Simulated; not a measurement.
# SrGaSnH: candidate structures, part 2 of 4

2 trial structures of SrGaSnH are relaxed, then compared.

DFT PBE, scalar-relativistic, plane waves, PAW. The steps go on from the part before.

### 4 Candidate B: SrCuSF type (P4/nmm, No. 129)

Symmetry: P4/nmm, No. 129, tetragonal system. The conventional cell has a = 4.323 Å, b = 4.323 Å, c = 9.462 Å, α = 90.00°, β = 90.00°, γ = 90.00°. Around Sr (site symmetry 4mm) lie 4 Ga at 2.68 Å. Around Ga (site symmetry -4m2) lie 4 Sr at 2.68 Å and 4 Ga at 3.06 Å. Around Sn (site symmetry 4mm) lie 4 H at 2.67 Å. Around H (site symmetry -4m2) lie 4 Sn at 2.67 Å.

```cif
data_structure
_symmetry_space_group_name_H-M 'P 1'
_symmetry_Int_Tables_number 1
_cell_length_a 4.3229
_cell_length_b 4.3229
_cell_length_c 9.4620
_cell_angle_alpha 90.000
_cell_angle_beta 90.000
_cell_angle_gamma 90.000
_cell_volume 176.82
loop_
_atom_site_label
_atom_site_type_symbol
_atom_site_fract_x
_atom_site_fract_y
_atom_site_fract_z
_atom_site_occupancy
Sr1 Sr 0.50000 0.00000 0.16770 1
Sr2 Sr 0.00000 0.50000 0.83230 1
Ga1 Ga 0.50000 0.50000 0.00000 1
Ga2 Ga 0.00000 0.00000 0.00000 1
Sn1 Sn 0.50000 0.00000 0.66480 1
Sn2 Sn 0.00000 0.50000 0.33520 1
H1 H 0.50000 0.50000 0.50000 1
H2 H 0.00000 0.00000 0.50000 1
```

### 5 A first look at the start (candidate B)

Contents of input.yaml:

```yaml
crystal:
  lattice:
    - [4.3228721104, 0.0, 0.0]
    - [0.0, 4.3228721104, 0.0]
    - [0.0, 0.0, 9.4620196167]
  atoms:
    - { symbol: Sr, position: [0.5, 0.0, 0.1677] }
    - { symbol: Sr, position: [0.0, 0.5, 0.8323] }
    - { symbol: Ga, position: [0.5, 0.5, 0.0] }
    - { symbol: Ga, position: [0.0, 0.0, 0.0] }
    - { symbol: Sn, position: [0.5, 0.0, 0.6648] }
    - { symbol: Sn, position: [0.0, 0.5, 0.3352] }
    - { symbol: H, position: [0.5, 0.5, 0.5] }
    - { symbol: H, position: [0.0, 0.0, 0.5] }
basis:
  ecutwfc: 420
kpoints:
  mp_grid: { grid: [4, 4, 2] }
hamiltonian:
  xc: pbe
scf:
  occupations: { method: gaussian, width: 0.1 }
  lower_state_search: "off"
output:
  forces: true
  stress: true
  eigenvalues: true
```

On the command line:

```
$ dft run input.yaml --threads 1 --pin off --max-ram 2560MiB --backend cpu --events-out ev --progress --plain --runs-dir out
```

What it wrote:

```text
Warning: RAYON_NUM_THREADS=1 ignored (pool sized by the plan → 1); use --threads N
Engine: dft, aarch64-unknown-linux-gnu
Pseudopotentials: kind: paw
Pseudopotential: Sr, paw, valence charge 10, recommended cutoff 420 eV (normal), Sr.paw
Pseudopotential: Ga, paw, valence charge 13, recommended cutoff 420 eV (normal), Ga.paw
Pseudopotential: Sn, paw, valence charge 14, recommended cutoff 420 eV (normal), Sn.paw
Pseudopotential: H, paw, valence charge 1, recommended cutoff 420 eV (normal), H.paw
Functional definition: PBE
  parameter kappa = 0.804
  parameter beta = 0.06672455060314922
  exchange = pbe_x(kappa = kappa, mu = beta*pi^2/3)
  correlation = pbe_c(beta = beta)
Crystal: 8 atoms, lattice volume = 176.819 Å³
Basis set: ecut = 420 eV, 3447 PW (Γ), exchange–correlation on 60×60×128 points (8 copies of the dense FFT grid, shifted against one another)
Bands: 46, of which v1, the nominal top of the filled ones, is band 38 counted from 1 (37 counted from 0)
Symmetry: 16 space group operations
Space group: P4/nmm (ITA 129), of the structure as read, at distance tolerance 5.6e-5 Å
k-points: 12 of 32
Non-local potential: Sr, projectors of the file, l = 0: 3, l = 1: 2, l = 2: 2
Non-local potential: Ga, projectors of the file, l = 0: 2, l = 1: 2, l = 2: 3, l = 3: 1
Non-local potential: Sn, projectors of the file, l = 0: 2, l = 1: 2, l = 2: 2, l = 3: 2
Non-local potential: H, projectors of the file, l = 0: 2, l = 1: 1
PAW form: soft (Blöchl's): semilocal exchange-correlation on the pseudo side does not see the compensation charge
PAW one-centre angular grid: Sr, 110 points (default); XC on 64 Gauss nodes
PAW one-centre angular grid: Ga, 590 points (default); XC on 64 Gauss nodes
PAW one-centre angular grid: Sn, 590 points (default); XC on 64 Gauss nodes
PAW one-centre angular grid: H, 110 points (default); XC on 64 Gauss nodes
Initial density: superposition of atomic densities (neutral atoms: chi_scale 0, normalization atom), corrected by the library's trained network
Initial wavefunctions: pseudopotential atomic-orbital guess
Functional: x = pbe(κ = 0.804, μ = 0.2195149727645171), c = pbe(β = 0.06672455060314922)
SCF iter   1: F=—  HF=-26729.754107 eV  |F-HF|=—  |Δ(HF+E_count)|=         —  Δρ=2.60e-3  dr2=2.07e-2  ethr=1.77e-3  ⟨swp⟩=10.2  Hψ=2884  notcnv=0
preconditioner: auto → Kerker (q_TF=auto, 2.370 Å⁻¹)  [metal: Δε(μ)=0.018 eV  Ē_g=15.802 eV  σ=0.100 eV  W_gap=0.10  n_scr=38 (ndim 8)  ℏωp=23.7 eV  f_vac=0.008  D(μ)=5.57/eV (n_scr^D=38)]
SCF iter   2: F=—  HF=-26729.752014 eV  |F-HF|=—  |Δ(HF+E_count)|=   2.09e-3  Δρ=1.60e-3  dr2=1.13e-2  ethr=2.72e-5  ⟨swp⟩=2.0  Hψ=720  notcnv=0
SCF iter   3: F=—  HF=-26729.751044 eV  |F-HF|=—  |Δ(HF+E_count)|=   9.70e-4  Δρ=4.87e-4  dr2=6.51e-4  ethr=1.49e-5  ⟨swp⟩=2.0  Hψ=643  notcnv=0
SCF iter   4: F=—  HF=-26729.750987 eV  |F-HF|=—  |Δ(HF+E_count)|=   5.74e-5  Δρ=3.00e-4  dr2=1.37e-4  ethr=8.56e-7  ⟨swp⟩=2.0  Hψ=955  notcnv=0
SCF iter   5: F=—  HF=-26729.750939 eV  |F-HF|=—  |Δ(HF+E_count)|=   4.74e-5  Δρ=1.24e-4  dr2=4.84e-5  ethr=1.80e-7  ⟨swp⟩=2.0  Hψ=754  notcnv=0
SCF iter   6: F=—  HF=-26729.750890 eV  |F-HF|=—  |Δ(HF+E_count)|=   4.95e-5  Δρ=4.83e-5  dr2=1.05e-5  ethr=6.37e-8  ⟨swp⟩=2.0  Hψ=754  notcnv=0
SCF iter   7: F=—  HF=-26729.750893 eV  |F-HF|=—  |Δ(HF+E_count)|=   3.40e-6  Δρ=1.83e-5  dr2=2.37e-6  ethr=1.38e-8  ⟨swp⟩=2.0  Hψ=637  notcnv=0
SCF iter   8: F=—  HF=-26729.750894 eV  |F-HF|=—  |Δ(HF+E_count)|=   6.38e-7  Δρ=7.01e-6  dr2=5.53e-7  ethr=3.12e-9  ⟨swp⟩=2.0  Hψ=630  notcnv=0
SCF iter   9: F=-26729.750894 eV  HF=-26729.750894 eV  |F-HF|=5.55e-8  |Δ(HF+E_count)|=   1.35e-8  Δρ=2.14e-6  dr2=6.49e-8  ethr=1.32e-10  ⟨swp⟩=9.6  Hψ=2621  notcnv=0
SCF 1 converged in 9 iterations: F = -26729.750894 eV  dr2 = 6.49e-8
SCF converged after 9 iterations
Free energy (F): -26729.750894 eV
Harris-Foulkes:  -26729.750894 eV  (|F-HF|=5.55e-8)
Internal energy: -26729.723023 eV  (E = F + TS)
E sigma→0 (E₀):  -26729.736958 eV
Entropy (-TS):   -0.027871 eV (-3.484 meV/atom)
Fermi energy:    8.287984 eV
--- Per-component energies (eV) ---
  E_band       = -515.611005
  E_kinetic    = 1128.764199
  E_local      = -8685.864979  (includes V_loc(G=0)·N_el)
  E_nonlocal   = 1179.722157
  E_hartree    = 4053.366986
  E_xc         = -1273.365528
  E_vxc        = -661.606680  (∫ρ·V_xc dr)
  E_paw        = -17621.831344  (= ΣΔE_a)
  E_vpaw       = -1583.347126  (= ΣTr[D̂ρ^β])
  E_aug_tail   = -0.002105  (compensation charges beyond the density's cutoff)
  E_ewald      = -5510.512408
  E_smearing   = -0.027871  (= −TS)
  E_closure    = 0.000000  (closes the sum)
  Σ components = -26729.750894   (vs F -26729.750894, Δ=0.00e0)
--- Forces (eV/Å), atoms counted from 1 ---
  atom   1  Sr     0.00000000     0.00000000     4.04176445
  atom   2  Sr    -0.00000000     0.00000000    -4.04176445
  atom   3  Ga     0.00000000     0.00000000     0.00000000
  atom   4  Ga     0.00000000     0.00000000    -0.00000000
  atom   5  Sn     0.00000000     0.00000000    -0.44159870
  atom   6  Sn     0.00000000     0.00000000     0.44159870
  atom   7  H      0.00000000     0.00000000     0.00000000
  atom   8  H      0.00000000     0.00000000     0.00000000
  max |Σ_I F_I| component: 1.03e-25 eV/Å
--- Stress (GPa, compression-positive) ---
        9.481292       0.000000       0.000000
        0.000000       9.481292       0.000000
        0.000000       0.000000       5.240837
  P = ⅓ Tr σ = 8.0678 GPa (80.678 kbar)
--- Band table (eV; the first three rows and the last of 12) ---
  k-point 0: bands = ["-26.5435", "-26.5310", "-13.3625", "-13.3603", "-13.3514", "-13.3514", "-13.3454", "-13.3454", "-13.3321", "-13.3297", "-13.3199", "-13.3162", "-9.0484", "-8.9186", "-8.8236", "-8.8236", "-8.8081", "-8.8081", "-6.6639", "-6.5897", "-6.5068", "-6.4644", "-6.4644", "-6.4598", "-6.4371", "-6.4298", "-6.4298", "-6.3533", "-0.4903", "1.1240", "1.1819", "4.6418", "5.7151", "6.3678", "6.8890", "7.3615", "7.3615", "8.0868", "8.8527", "8.8527", "9.5154", "9.5154", "10.8499", "11.5285", "12.2394", "12.2760"]
  k-point 1: bands = ["-26.5435", "-26.5310", "-13.3627", "-13.3601", "-13.3514", "-13.3514", "-13.3454", "-13.3454", "-13.3321", "-13.3297", "-13.3199", "-13.3163", "-9.0467", "-8.9204", "-8.8237", "-8.8237", "-8.8079", "-8.8079", "-6.6639", "-6.5897", "-6.5068", "-6.4644", "-6.4644", "-6.4598", "-6.4374", "-6.4298", "-6.4298", "-6.3533", "-0.1246", "0.0429", "2.2855", "4.3336", "4.6487", "6.7952", "7.3682", "7.3682", "8.2617", "8.5410", "8.7265", "8.7265", "9.3118", "9.7272", "9.7272", "11.4078", "12.0923", "12.2798"]
  k-point 2: bands = ["-26.5386", "-26.5297", "-13.3607", "-13.3591", "-13.3519", "-13.3500", "-13.3477", "-13.3462", "-13.3336", "-13.3324", "-13.3148", "-13.3122", "-9.0173", "-8.9346", "-8.8827", "-8.8604", "-8.8153", "-8.8043", "-6.6208", "-6.5885", "-6.5325", "-6.5103", "-6.5044", "-6.4693", "-6.4329", "-6.4250", "-6.4129", "-6.3893", "0.0366", "1.3879", "1.4993", "3.7630", "5.3358", "5.5012", "6.9400", "7.6666", "7.6827", "8.2431", "8.9617", "9.0461", "9.1217", "9.4474", "10.6569", "11.3439", "11.5772", "11.5978"]
  k-point 11: bands = ["-26.5250", "-26.5250", "-13.3577", "-13.3577", "-13.3551", "-13.3551", "-13.3482", "-13.3482", "-13.3376", "-13.3376", "-13.2999", "-13.2999", "-8.9903", "-8.9903", "-8.8966", "-8.8966", "-8.8659", "-8.8659", "-6.6210", "-6.6210", "-6.5303", "-6.5303", "-6.5270", "-6.5270", "-6.4671", "-6.4671", "-6.4134", "-6.4134", "1.8357", "1.8357", "3.1653", "3.1653", "4.3181", "4.3181", "5.6737", "5.6737", "7.2782", "7.2782", "9.0550", "9.0550", "9.0777", "9.0777", "10.5326", "10.5326", "11.5168", "11.5168"]
```

It took 8.8 s on 1 thread of Arm Neoverse V1, shared host; peak memory 0.43 GiB.

Read-out: pressure 8.1 GPa, largest force 4.04 eV/Å, gap on this mesh none (metal). With stress or forces this large, a rough relaxation on a coarse mesh goes ahead of the careful one.

(Continued in part 3 of 4.)
